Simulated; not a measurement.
# SrCo2As2 (I4/mmm): electronic structure

What is the electronic structure of SrCo2As2 (I4/mmm) at the cell found before?

Method: DFT PBE, scalar-relativistic, plane waves, PAW.

**Experimental background.**

At room temperature, Rietveld refinement of laboratory powder data on crushed Sn-flux crystals gives a = 3.9471 ± 0.0004 Å, c = 11.801 ± 0.001 Å and an interlayer As–As distance of 3.333 ± 0.003 Å [1]. Synchrotron powder data in the same study give c = 11.773 ± 0.001 Å [1], so the real uncertainty in c is nearer 0.03 Å than the fitting errors. A self-flux crystal has a = 3.955 ± 0.003 Å and a shorter c than either powder refinement [3]. At 7 K, fits to two powder reflections give c = 11.79 ± 0.01 Å at ambient pressure and 11.38 ± 0.01 Å at 5.8 GPa, where the collapsed tetragonal phase first appears [2]. Linear compressibilities at 7 K, averaged over pressure, are 0.0011 ± 0.0003 GPa⁻¹ along a and 0.0057 ± 0.0005 GPa⁻¹ along c in the uncollapsed phase, against 0.0016 ± 0.0002 GPa⁻¹ along c in the collapsed one [2]. The first-order collapse sets in above about 6 GPa at 7 K, with coexistence up to about 18 GPa, and at or above about 6.8 GPa on compression at room temperature; the source finds the onset nearly independent of temperature [2]. These onsets need not equal the pressure at which the two enthalpies cross.

No long-range magnetic order is seen down to 1.3 K [1] or, by NMR on a Sn-flux crystal, down to 0.05 K [4]; the latter limit is also quoted, from a private communication, for a self-flux crystal [3]. The paramagnetic state nevertheless carries strong stripe-type antiferromagnetic correlations [1], which are argued to compete with in-plane ferromagnetism [4]. A static spin-polarised calculation omits these fluctuations and may therefore favour an ordered moment. The Curie–Weiss effective moment of 1.10 ± 0.06 μB per Co, fitted between 300 and 900 K and averaged over two treatments of the data [4], is not an ordered moment. Low-temperature heat capacity gives an electronic coefficient of 37.8 ± 0.1 mJ/mol K² and a Debye temperature of 251 ± 1 K for a Sn-flux crystal [1], but 49.2 ± 0.1 mJ/mol K² and 322 ± 1 K for a self-flux crystal [3]. The two crystals differ by far more than the fitting errors. Both electronic coefficients include many-body enhancement over the bare band value. The ⁷⁵As quadrupole frequency is 8.45 MHz at 1.6 K, against 10 MHz at 250 K [1], so the colder value is the better match for a ground-state field gradient. Photoemission at 90 K places the top of the zone-centre hole band about 400 meV below the Fermi level, a figure shared with CaCo₂As₂, and the bottom of the large electron pocket at X about 500 meV below it, a figure given jointly for several ACo₂As₂ compounds [5].

Sources

[1] "Crystallographic, Electronic, Thermal and Magnetic Properties of Single-Crystal SrCo2As2" (2013, arXiv:1306.5222)
[2] "Pressure-induced collapsed-tetragonal phase in SrCo2As2" (2015, arXiv:1510.00749)
[3] "Non-Fermi-liquid behaviors associated with a magnetic quantum-critical point in Sr(Co{1-x}Ni{x})2As2 single crystals" (2019, arXiv:1907.08238)
[4] "Competing magnetic phases and itinerant magnetic frustration in SrCo$_{2}$As$_{2}$" (2019, arXiv:1907.08718)
[5] "Electronic structure of $A$Co$_2$As$_2$ ($A=$ Ca, Sr, Ba, Eu) studied using angle-resolved photoemission spectroscopy and theoretical calculations" (2021, arXiv:2107.04961)

The values used for the comparison:

From “KCo2As2: A New Portal for the Physics of High-Purity Metals”, 2022, arxiv:2201.10325, for a bulk crystal of SrCo2As2: lattice constant a 3.9466 ± 0.0002 Å.

“Pressure-induced collapsed-tetragonal phase in SrCo2As2”, 2015, arxiv:1510.00749 reports, for a powder of SrCo2As2 at 7 K: lattice constant c 11.79 ± 0.01 Å.

The runs below are set against these values where they give the same quantity.

### 1 The starting structure

The structure is tetragonal, space group I4/mmm (No. 139). Conventional cell: a = 3.951 Å, b = 3.951 Å, c = 11.754 Å, α = 90.00°, β = 90.00°, γ = 90.00°. Sr (site symmetry 4/mmm) is surrounded by 8 As at 3.27 Å and 8 Co at 3.54 Å. Co (site symmetry -4m2) has 4 As at 2.33 Å as nearest neighbours. As (site symmetry 4mm) is surrounded by 4 Co at 2.33 Å and 4 Sr at 3.27 Å.

Coordinates:

```cif
data_structure
_symmetry_space_group_name_H-M 'I4/mmm'
_symmetry_Int_Tables_number 139
_cell_length_a 3.9507
_cell_length_b 3.9507
_cell_length_c 11.7541
_cell_angle_alpha 90.000
_cell_angle_beta 90.000
_cell_angle_gamma 90.000
_cell_volume 183.46
loop_
_atom_site_label
_atom_site_type_symbol
_atom_site_symmetry_multiplicity
_atom_site_Wyckoff_symbol
_atom_site_fract_x
_atom_site_fract_y
_atom_site_fract_z
_atom_site_occupancy
Sr1 Sr 2 a 0.00000 0.00000 0.00000 1
Co1 Co 4 d 0.00000 0.50000 0.25000 1
As1 As 4 e 0.00000 0.00000 0.35471 1
```

The moments start at Co 0.49, -0.49 μB.

### 2 Bands and density of states at the final cell

File input.yaml:

```yaml
crystal:
  lattice:
    - [3.9506882953, 0.0, 0.0]
    - [0.0, 3.9506882953, 0.0]
    - [0.0, 0.0, 11.7541046479]
  atoms:
    - { symbol: Sr, position: [0.0, 0.0, -1.615e-07] }
    - { symbol: Co, position: [0.0, 0.5, 0.25], spin: 0.49 }
    - { symbol: Co, position: [0.5, 0.0, 0.25], spin: 0.49 }
    - { symbol: As, position: [0.0, 0.0, 0.3547091896] }
    - { symbol: As, position: [0.0, 0.0, 0.6452905917] }
    - { symbol: Sr, position: [0.5, 0.5, 0.5000001615] }
    - { symbol: Co, position: [0.5, 1.0, 0.75], spin: -0.49 }
    - { symbol: Co, position: [1.0, 0.5, 0.75], spin: -0.49 }
    - { symbol: As, position: [0.5, 0.5, 0.8547094083] }
    - { symbol: As, position: [0.5, 0.5, 1.1452908104] }
basis:
  ecutwfc: 420
  ecutrho_ratio: 4
kpoints:
  mp_grid: { grid: [10, 10, 4] }
  band_path:
    path:
      - [[0.0, 0.0, 0.0], [0.5, 0.5, 0.0], [0.5, 0.5, 0.5], [0.5, 0.0, 0.5], [0.0, 0.0, 0.0], [0.0, 0.0, 1.0], [0.44351457, 0.0, 1.0]]
      - [[0.55648543, 0.0, 0.0], [0.0, 0.0, 0.0]]
      - [[0.5, 0.5, 0.0], [0.55648543, 0.44351457, 0.0]]
      - [[0.44351457, 0.44351457, 1.0], [0.0, 0.0, 1.0]]
    npoints: 10
hamiltonian:
  xc: pbe
scf:
  occupations: { method: gaussian, width: 0.05 }
  lower_state_search: "off"
  n_extra_bands: 42
output:
  forces: true
  stress: true
  eigenvalues: true
  populations: true
  dos: { projected: true, de: 0.02, nscf_kmesh: { grid: [15, 15, 6] } }
  bader: false
magnetization:
  spin_polarized: true
checkpoint:
  read: start.run
  write: ck
  compress: false
  write_wavefunctions: false
  write_every: 100000
```

start.run is the folder with the converged state of an earlier run on this cell.

Launch:

```console
dft run input.yaml --threads 4 --pin off --max-ram 10240MiB --backend cpu --events-out ev --progress --plain --runs-dir out
```

Log:

```text
Warning: checkpoint.read: spin seed differs: saved f9622407f582…, current 7750a770c2b7…; the loaded state replaces the seed-built initial guess (but the starting_ns of a DFT+U solve that opens without the state's occupation matrices), so the run may converge into the producing seed's basin, or, where the symmetry group that follows from this deck's starting moments and starting_ns does not hold the saved magnetisation, lose that magnetisation at its first build. Where atoms have moved since the state was saved, this difference can also decide whether moments are moved with them. A self-consistent run of this deck without the state starts from its starting moments and, under a DFT+U term, its starting_ns
Warning: RAYON_NUM_THREADS=4 ignored (pool sized by the plan → 4); use --threads N
scf.n_extra_bands = 42 over 74 filled bands (N_el = 148.0): the run solves 116 bands
Engine: dft, x86_64-unknown-linux-gnu
Pseudopotentials: kind: paw
Pseudopotential: Sr, paw, valence charge 10, recommended cutoff 420 eV (normal), Sr.paw
Pseudopotential: Co, paw, valence charge 17, recommended cutoff 420 eV (normal), Co.paw
Pseudopotential: As, paw, valence charge 15, recommended cutoff 420 eV (normal), As.paw
Functional definition: PBE
  parameter kappa = 0.804
  parameter beta = 0.06672455060314922
  exchange = pbe_x(kappa = kappa, mu = beta*pi^2/3)
  correlation = pbe_c(beta = beta)
Crystal: 10 atoms, lattice volume = 183.457 Å³
Basis set: ecut = 420 eV, 3615 PW (Γ), exchange–correlation on 54×54×160 points (8 copies of the dense FFT grid, shifted against one another)
Bands: 116, of which v1, the nominal top of the filled ones, is band 74 counted from 1 (73 counted from 0)
Symmetry: 16 space group operations
Space group: P4/nmm (ITA 129), of the structure as read, at distance tolerance 5.7e-5 Å
Magnetic group: BNS 129.422 (UNI 1082), of the structure as read, at distance tolerance 5.7e-5 Å
k-points: 63 of 400
Non-local potential: Sr, projectors of the file, l = 0: 3, l = 1: 2, l = 2: 2
Non-local potential: Co, projectors of the file, l = 0: 3, l = 1: 2, l = 2: 3, l = 3: 1
Non-local potential: As, projectors of the file, l = 0: 2, l = 1: 2, l = 2: 3, l = 3: 1
PAW form: soft (Blöchl's): semilocal exchange-correlation on the pseudo side does not see the compensation charge
PAW one-centre angular grid: Sr, 110 points (default); XC on 64 Gauss nodes
PAW one-centre angular grid: Co, 590 points (default); XC on 64 Gauss nodes
PAW one-centre angular grid: As, 590 points (default); XC on 64 Gauss nodes
Initial density: read from a saved state, or passed on in memory by an earlier SCF of this step, an earlier step, the calling program or the single point that the run made first
Stability of the state it starts from, as read at its close in the collinear treatment: not read negative (Ritz values of 1 − χ₀K, real part plus size of imaginary part, from 0.68 to 0.80, by its mixing steps under the symmetry group of the SCF that read it); its run was given moments
Starting moments: Σ|m| = 1.96 μB on 4 of 10 sites; this step starts from the density that it was given
Initial wavefunctions: pseudopotential atomic-orbital guess
Functional: x = pbe(κ = 0.804, μ = 0.2195149727645171), c = pbe(β = 0.06672455060314922)
the translation (0.5, 0.5, 0.5) carries every atom to within crystal.symmetry.tolerance of an atom of its element with the starting moment reversed, but both spin channels are solved: the run starts from a saved state that isn't shown to keep it, or this solve from the single point that its walk made first
iter 1 solved again at ethr=1.13e-5 eV; its pass at ethr=3.10e-3 eV (dr2=1.67e-2 eV) is discarded
SCF iter   1: F=—  HF=-47023.652247 eV  |F-HF|=—  |Δ(HF+E_count)|=         —  Δρ=1.22e-5 (↑1.22e-5 ↓1.22e-5)  dr2=4.46e-7  dr2_m=3.23e-10  M=-0.000 μB ∫|m|=1.958 μB  β_m=0.30  ethr=1.13e-5  ⟨swp⟩=6.5  Hψ=95252  notcnv=0  defer=8
eigensolver tolerance schedule: the retry pair's looser diagonalisation over-reported the residual by 37437.04 of it (diagonalisation noise at an unbounded share of the residual, at the tolerance the schedule requests for it); recorded, not acted on — ethr = c·dr2/N_el stays at c = 1.0e-1
preconditioner: auto → Kerker (q_TF=auto, 2.632 Å⁻¹)  [metal: Δε(μ)=0.004 eV  Ē_g=13.251 eV  σ=0.050 eV  W_gap=0.05  n_scr=56 (ndim 8)  ℏωp=23.3 eV  f_vac=0.001  D(μ)=6.97/eV (n_scr^D=56)]
spin=Collinear: Kerker preconditioning applied to the charge; magnetization (m = ρ↑ − ρ↓) channel mixes plain (no charge-response kernel on spin).
SCF iter   2: F=—  HF=-47023.652324 eV  |F-HF|=—  |Δ(HF+E_count)|=   7.67e-5  Δρ=4.41e-6 (↑4.40e-6 ↓4.41e-6)  dr2=5.87e-8  dr2_m=1.01e-10  M=-0.000 μB ∫|m|=1.958 μB  β_m=0.27  ethr=6.76e-11  ⟨swp⟩=8.3  Hψ=107199  notcnv=0
SCF iter   3: F=-47023.652324 eV  HF=-47023.652324 eV  |F-HF|=1.07e-8  |Δ(HF+E_count)|=   7.76e-9  Δρ=2.53e-6 (↑2.53e-6 ↓2.53e-6)  dr2=1.85e-8  dr2_m=1.26e-11  M=-0.000 μB ∫|m|=1.958 μB  ethr=3.97e-11  ⟨swp⟩=2.0  Hψ=38248  notcnv=0
SCF 1 converged in 3 iterations: F = -47023.652324 eV  dr2 = 1.85e-8
NSCF: frozen V_eff on 94 k-points
the translation (0.5, 0.5, 0.5) carries every atom to within crystal.symmetry.tolerance of an atom of its element with the starting moment reversed, but both spin channels are solved: the SCF whose density it solves on was not solved under it
NSCF: frozen V_eff on 144 k-points
the translation (0.5, 0.5, 0.5) carries every atom to within crystal.symmetry.tolerance of an atom of its element with the starting moment reversed, but both spin channels are solved: the SCF whose density it solves on was not solved under it
SCF converged after 3 iterations
Magnetization: -0.0000 μB (74.0000 up, 74.0000 down)
Absolute magnetization: 1.9590 μB (∫|ρ↑−ρ↓|, with the PAW one-centre terms)
Spin contamination: 0.7750 ħ² per cell (⟨S²⟩ above its minimum at these occupations)
Per-site moments (μB) at R_I (Å): [(-1.1192523861667062e-7, 1.350609005220707), (0.4428509893314627, 0.9600499072918789), (0.44285098933146283, 0.9600499072918789), (-0.0011445363361225584, 0.9600499072918789), (0.0011445210062060063, 0.9600504680390737), (-1.1192523790351098e-7, 1.350609005220707), (-0.4428510068637601, 0.9600504680390736), (-0.44285100686375994, 0.9600504680390736), (0.001144521006206245, 0.9600504680390736), (-0.0011445363361222427, 0.9600499072918791)]
Free energy (F): -47023.652324 eV
Harris-Foulkes:  -47023.652324 eV  (|F-HF|=1.07e-8)
Internal energy: -47023.643605 eV  (E = F + TS)
E sigma→0 (E₀):  -47023.647965 eV
Entropy (-TS):   -0.008718 eV (-0.872 meV/atom)
Fermi energy:    12.818325 eV
--- Per-component energies (eV) ---
  E_band       = -2254.038806
  E_kinetic    = 2728.964302
  E_local      = -26186.151325  (includes V_loc(G=0)·N_el)
  E_nonlocal   = -440.426327
  E_hartree    = 12123.116586
  E_xc         = -1302.025669
  E_vxc        = -1465.731460  (∫ρ·V_xc dr)
  E_paw        = -18807.266874  (= ΣΔE_a)
  E_vpaw       = -1136.926299  (= ΣTr[D̂ρ^β])
  E_aug_tail   = 0.000408  (compensation charges beyond the density's cutoff)
  E_ewald      = -15139.854706
  E_smearing   = -0.008718  (= −TS)
  E_closure    = -0.000000  (closes the sum)
  Σ components = -47023.652324   (vs F -47023.652324, Δ=0.00e0)
--- Forces (eV/Å), atoms counted from 1 ---
  atom   1  Sr     0.00000000     0.00000000     0.00000661
  atom   2  Co    -0.00000000     0.00000000     0.00000000
  atom   3  Co     0.00000000     0.00000000     0.00000000
  atom   4  As     0.00000000     0.00000000    -0.00153659
  atom   5  As    -0.00000000     0.00000000     0.00156541
  atom   6  Sr    -0.00000000     0.00000000    -0.00000661
  atom   7  Co    -0.00000000     0.00000000     0.00000000
  atom   8  Co     0.00000000     0.00000000    -0.00000000
  atom   9  As     0.00000000     0.00000000    -0.00156541
  atom  10  As    -0.00000000     0.00000000     0.00153659
  max |Σ_I F_I| component: 5.59e-17 eV/Å
--- Stress (GPa, compression-positive) ---
       -0.008729       0.000000       0.000000
        0.000000      -0.008729      -0.000000
        0.000000      -0.000000       0.005603
  P = ⅓ Tr σ = -0.0040 GPa (-0.040 kbar)
--- Band table (eV; the first three rows and the last of 126) ---
  k-point 0 ↑: bands = ["-82.1941", "-82.1858", "-81.6649", "-81.6565", "-45.6252", "-45.6252", "-45.5781", "-45.5781", "-45.3163", "-45.3062", "-45.0461", "-45.0461", "-44.9981", "-44.9981", "-44.9270", "-44.9167", "-22.8178", "-22.8178", "-22.8166", "-22.8166", "-22.8164", "-22.8164", "-22.8151", "-22.8151", "-22.8109", "-22.8102", "-22.8063", "-22.8057", "-22.8039", "-22.8027", "-22.8019", "-22.8006", "-22.7905", "-22.7902", "-22.7886", "-22.7883", "-22.7060", "-22.7057", "-4.7956", "-4.7660", "-4.6949", "-4.6949", "-4.6949", "-4.6949", "0.0274", "0.5102", "1.3423", "2.0110", "7.1824", "7.8722", "8.9814", "9.0709", "9.1567", "9.1567", "9.3228", "9.3228", "9.7818", "9.8283", "9.8283", "9.8938", "9.8938", "10.4802", "11.2348", "11.6344", "11.6896", "11.8752", "12.1316", "12.1334", "12.1334", "12.1732", "12.3541", "12.4255", "12.4255", "12.8184", "13.0815", "13.6061", "14.1646", "14.8128", "14.8128", "15.0297", "15.0297", "15.4181", "15.6416", "16.0150", "17.0427", "17.0802", "17.6150", "17.8041", "17.8523", "17.9318", "18.1864", "18.2910", "18.3717", "18.3717", "18.4864", "18.4864", "18.8669", "19.2131", "19.2131", "21.2246", "22.0772", "22.0772", "22.1913", "22.1913", "22.7259", "22.9030", "24.6529", "24.7390", "24.7390", "24.9167", "25.1471", "25.2839", "26.1899", "26.2894", "26.2894", "26.3784"]
[... 3 lines left out ...]
--- Löwdin populations: 10 sites ---
  site symbol       q [e]    m [muB]
     0     Sr      8.4151    -0.0000
     1     Co     16.6311     0.4366
     2     Co     16.6311     0.4366
     3     As     15.7328     0.0162
     4     As     15.7329    -0.0162
     5     Sr      8.4151    -0.0000
     6     Co     16.6311    -0.4366
     7     Co     16.6311    -0.4366
     8     As     15.7329    -0.0162
     9     As     15.7328     0.0162
  spilling = 0.011581 (of n_electrons = 148.000000)
```

It took 54 s on 4 threads of AMD EPYC 9R45 (Zen 5), shared host; peak memory 3.5 GiB.

In short: volume 18.346 Å³/atom, pressure 0.00 GPa, a metal on this mesh, moments in the atoms' spheres Co 0.44, -0.44 μB.

From the band file, the three levels under and over the Fermi level at the path's corners (eV, zero at the Fermi level):

| point | filled | empty |
| --- | --- | --- |
| Γ ↑ | -0.39 -0.39 0.00 | 0.26 0.79 1.35 |
| X ↑ | -0.78 -0.26 -0.26 | 0.44 0.44 3.38 |
| P ↑ | -0.78 -0.26 -0.26 | 0.44 0.44 3.97 |
| N ↑ | -1.29 -1.02 -1.02 | 0.55 0.55 0.65 |
| M ↑ | -0.39 -0.39 0.00 | 0.26 0.79 1.35 |
| S ↑ | -0.94 -0.77 -0.13 | 0.16 0.58 0.79 |
| S0 ↑ | -0.94 -0.77 -0.13 | 0.16 0.58 0.79 |
| R ↑ | -0.58 -0.26 -0.17 | 0.44 0.48 3.40 |
| G ↑ | -0.58 -0.26 -0.17 | 0.44 0.48 3.40 |
| Γ ↓ | -0.39 -0.39 0.00 | 0.26 0.79 1.35 |
| X ↓ | -0.78 -0.26 -0.26 | 0.44 0.44 3.38 |
| P ↓ | -0.78 -0.26 -0.26 | 0.44 0.44 3.97 |
| N ↓ | -1.29 -1.02 -1.02 | 0.55 0.55 0.65 |
| M ↓ | -0.39 -0.39 0.00 | 0.26 0.79 1.35 |
| S ↓ | -0.94 -0.77 -0.13 | 0.16 0.58 0.79 |
| S0 ↓ | -0.94 -0.77 -0.13 | 0.16 0.58 0.79 |
| R ↓ | -0.58 -0.26 -0.17 | 0.44 0.48 3.40 |
| G ↓ | -0.58 -0.26 -0.17 | 0.44 0.48 3.40 |

Bands that cross the Fermi level on the path (counted from 0), with the number of crossings: 72 ↑: 2, 73 ↑: 12, 74 ↑: 3, 75 ↑: 3, 76 ↑: 3, 77 ↑: 3, 72 ↓: 2, 73 ↓: 12, 74 ↓: 3, 75 ↓: 3, 76 ↓: 3, 77 ↓: 3.

Counts of states by energy window, in eV from the Fermi level:

| from | to | up | down | Co 3d | As 4p |
| --- | --- | --- | --- | --- | --- |
| -7 | -6 | 0.00 | 0.00 | 0.00 | 0.00 |
| -6 | -5 | 2.15 | 2.15 | 0.62 | 2.64 |
| -5 | -4 | 2.08 | 2.08 | 0.89 | 2.49 |
| -4 | -3 | 6.23 | 6.23 | 4.60 | 7.20 |
| -3 | -2 | 3.18 | 3.18 | 4.66 | 1.36 |
| -2 | -1 | 7.48 | 7.48 | 13.55 | 0.54 |
| -1 | 0 | 4.70 | 4.70 | 7.42 | 1.23 |
| 0 | 1 | 3.94 | 3.94 | 4.39 | 2.16 |
| 1 | 2 | 1.91 | 1.91 | 1.38 | 1.56 |
| 2 | 3 | 1.36 | 1.36 | 0.54 | 0.77 |
| 3 | 4 | 3.00 | 3.00 | 0.44 | 0.37 |
| 4 | 5 | 4.03 | 4.03 | 0.35 | 0.49 |
| 5 | 6 | 3.71 | 3.71 | 0.22 | 0.53 |

The projection uses the shells of the potentials' files: it has no valence p orbitals on Sr, Co, nor d on Sr, so such weight is missing from the shares.

Spin moments on the atoms, as numbers (put along z; the direction is arbitrary without spin–orbit coupling):

| atom | x (μB) | y (μB) | z (μB) |
| --- | --- | --- | --- |
| Co2 | 0.00 | 0.00 | 0.44 |
| Co3 | 0.00 | 0.00 | 0.44 |
| Co7 | 0.00 | 0.00 | -0.44 |
| Co8 | 0.00 | 0.00 | -0.44 |

### 3 What came out

| quantity | value |
| --- | --- |
| pressure | 0.00 GPa |
| gap | none (metal) |
| states at the Fermi level | 6.4 per eV per cell |
| spin moments in spheres | Co 0.44, -0.44 μB |

**Reading.** Only this one magnetic order is considered here. There is no gap at this level of theory; the largest share of the states at the Fermi level is Co 3d (66 % of the projected weight, then As 4p with 27 %). A measured lattice constant a of SrCo2As2 is 3.9466 Å (quoted in “KCo2As2: A New Portal for the Physics of High-Purity Metals”, 2022, arxiv:2201.10325); the calculated 3.951 Å misses it by +0.1 %. 2 values of this kind are on record (3.9466 to 3.955 Å); this one was drawn at random, those with a stated uncertainty first. The calculation is for 0 K without zero-point motion. Measured lattice constant c of SrCo2As2: 11.79 Å (7 K; powder; “Pressure-induced collapsed-tetragonal phase in SrCo2As2”, 2015, arxiv:1510.00749). This calculation gives 11.754 Å (-0.3 %). 3 values of this kind are on record (11.773 to 11.801 Å); this one was drawn at random among those near their median, those with a stated uncertainty first.
